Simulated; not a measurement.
**CH₂BFO: a short trajectory**

What does CH₂BFO do in its first 20 fs at constant energy, with the temperature set to 500 K?

Computed with an electronic-structure code, Gaussian basis. Level: BLYP/def2-SVP.

**1. The relaxed structure**

The structure was relaxed beforehand with PBE0-D4 in a triple-zeta def2 set.

SMILES `FC1BO1`, 6 atoms, charge 0, spin multiplicity 1.

Atoms are counted from 1 here; the program's logs count them from 0.

Bond lengths: F1–C2 1.353 Å, C2–B3 1.508 Å, C2–O4 1.454 Å, C2–H5 1.086 Å, B3–O4 1.337 Å, B3–H6 1.182 Å. Angles: F1–C2–B3 120.6°, F1–C2–O4 112.5°, F1–C2–H5 110.3°, B3–C2–O4 53.6°, B3–C2–H5 128.7°, O4–C2–H5 113.1°, C2–B3–O4 61.1°, C2–B3–H6 161.4°, O4–B3–H6 137.4°, C2–O4–B3 65.3°.

**2. Dynamics**

Input file in.yaml:

```yaml
crystal:
  periodic: [false, false, false]
  atoms:
    - {symbol: F, position_ang: [-1.443861, 0.012985, -0.921235]}
    - {symbol: C, position_ang: [-0.181095, -0.277308, -0.531364]}
    - {symbol: B, position_ang: [0.301638, 0.099215, 0.847265]}
    - {symbol: O, position_ang: [0.579553, 0.910761, -0.178673]}
    - {symbol: H, position_ang: [0.310841, -0.892843, -1.277995]}
    - {symbol: H, position_ang: [0.475023, 0.083190, 2.015902]}
basis:
  gaussian: {orbitals: def2-SVP}
hamiltonian: {xc: {name: BLYP}}
md: {timestep: 1 fs, n_steps: 20, ensemble: nve, temperature: 500, initial_velocities: maxwell_boltzmann, seed: 215}
```

The run is started by

```bash
> dft run in.yaml --threads 2 --pin off --events-out ev --progress --plain --max-ram 4352MiB
```

Output (excerpt; [...] marks lines left out):

```text
Functional definition: BLYP
  name "BLYP"
  cite "Becke, Phys. Rev. A 38, 3098 (1988) doi:10.1103/PhysRevA.38.3098"
  cite "Lee, Yang & Parr, Phys. Rev. B 37, 785 (1988) doi:10.1103/PhysRevB.37.785"
[...]
719 factors; their error is unknown
[...]
mean field -6502.75446481 eV, -238.9718188564 hartree, gradient 3.6e-5 eV, S^2 0.000000; 0 other end points of the search recorded, 0 dependent functions left out
[...]
reference -6502.75470649 eV, -238.9718277382 hartree; 15, 15 occupied and 51, 51 virtual orbitals, 719 factors
md step     0: t =     0.00 fs  T =   500.0 K  F+E_penalty+E_count = -6502.75446481 eV  E_kin = 0.258520 eV  conserved = -6502.49594481 eV  (26 SCF iters)
[...]
md step     5: t =     5.00 fs  T =   232.1 K  F+E_penalty+E_count = -6502.61443501 eV  E_kin = 0.119993 eV  conserved = -6502.49444201 eV  (30 SCF iters)
[...]
md step    10: t =    10.00 fs  T =   108.8 K  F+E_penalty+E_count = -6502.55031939 eV  E_kin = 0.056254 eV  conserved = -6502.49406509 eV  (31 SCF iters)
[...]
md step    15: t =    15.00 fs  T =   296.0 K  F+E_penalty+E_count = -6502.64778970 eV  E_kin = 0.153019 eV  conserved = -6502.49477042 eV  (30 SCF iters)
[...]
md step    19: t =    19.00 fs  T =   455.5 K  F+E_penalty+E_count = -6502.73145234 eV  E_kin = 0.235491 eV  conserved = -6502.49596090 eV  (30 SCF iters)
[...]
md step    20: t =    20.00 fs  T =   444.8 K  F+E_penalty+E_count = -6502.72555546 eV  E_kin = 0.229997 eV  conserved = -6502.49555846 eV  (27 SCF iters)
Total energy: -6502.72580013 eV, -238.9707654490 hartree
Atom 0 at    -1.442779     0.025171    -0.898610 Å, force    -0.083581    -0.425226    -0.312950 eV/Å
Atom 1 at    -0.160361    -0.333163    -0.559394 Å, force    -0.902288     1.222589     0.882426 eV/Å
Atom 2 at     0.275051     0.091739     0.833590 Å, force     0.434610     0.528129     0.352084 eV/Å
Atom 3 at     0.586398     0.941747    -0.173970 Å, force     0.100324    -0.742624    -0.033800 eV/Å
Atom 4 at     0.298451    -0.944420    -1.319263 Å, force     0.519729    -0.356232    -0.651209 eV/Å
Atom 5 at     0.396443     0.159003     2.036751 Å, force    -0.068794    -0.226636    -0.236551 eV/Å
Dipole moment:     0.153971    -0.277170     0.070716 e Å
```

Run time: 17 s. Hardware: 2 threads of Arm Neoverse V1, shared host.

**3. The trajectory**

Step by step, with energies from the first frame:

| time (fs) | T (K) | potential (meV) | conserved (meV) | C2–O4 (Å) |
| --- | --- | --- | --- | --- |
| 0.0 | 500 | 0.0 | 0.00 | 1.454 |
| 1.0 | 482 | 8.7 | -0.48 | 1.442 |
| 2.0 | 430 | 36.4 | -0.03 | 1.431 |
| 3.0 | 354 | 76.5 | 0.92 | 1.423 |
| 4.0 | 282 | 114.4 | 1.58 | 1.417 |
| 5.0 | 232 | 140.0 | 1.50 | 1.414 |
| 6.0 | 203 | 154.5 | 0.87 | 1.415 |
| 7.0 | 177 | 167.2 | 0.41 | 1.418 |
| 8.0 | 144 | 184.6 | 0.78 | 1.423 |
| 9.0 | 114 | 201.2 | 1.64 | 1.430 |
| 10.0 | 109 | 204.1 | 1.88 | 1.438 |
| 11.0 | 135 | 190.1 | 1.25 | 1.447 |
| 12.0 | 176 | 168.2 | 0.66 | 1.456 |
| 13.0 | 216 | 147.5 | 0.66 | 1.466 |
| 14.0 | 253 | 128.6 | 1.00 | 1.475 |
| 15.0 | 296 | 106.7 | 1.17 | 1.485 |
| 16.0 | 349 | 79.0 | 0.89 | 1.494 |
| 17.0 | 404 | 50.0 | 0.25 | 1.503 |
| 18.0 | 443 | 29.2 | -0.20 | 1.512 |
| 19.0 | 455 | 23.0 | -0.02 | 1.520 |
| 20.0 | 445 | 28.9 | 0.39 | 1.527 |

Positions (Å) and forces (eV/Å) at 20.0 fs:

```xyz
6

F    -1.443    0.025   -0.899   -0.084   -0.425   -0.313
C    -0.160   -0.333   -0.559   -0.902    1.223    0.882
B     0.275    0.092    0.834    0.435    0.528    0.352
O     0.586    0.942   -0.174    0.100   -0.743   -0.034
H     0.298   -0.944   -1.319    0.520   -0.356   -0.651
H     0.396    0.159    2.037   -0.069   -0.227   -0.237
```

**4. Results**

| quantity | value |
| --- | --- |
| length | 20 steps of 1.0 fs |
| temperature, first and last frame | 500, 445 K |
| temperature, second half | mean 298 K, from 109 to 455 K |
| swing of the potential | 204 meV |
| largest change of the conserved energy | 1.88 meV |
| range of C2–O4 | 1.414 to 1.527 Å |

**Reading.** From 500 K at the start the temperature swings between 109 and 500 K: with 6 atoms it has no steady value yet; starting near a minimum, about half of the kinetic energy flows into the potential. The conserved energy moves by 1.88 meV, 0.9 % of the potential's swing, so the step is short enough for this stretch. C2–O4 swings most, by 0.11 Å; no bond breaks. A run of 20 fs gives no averages.
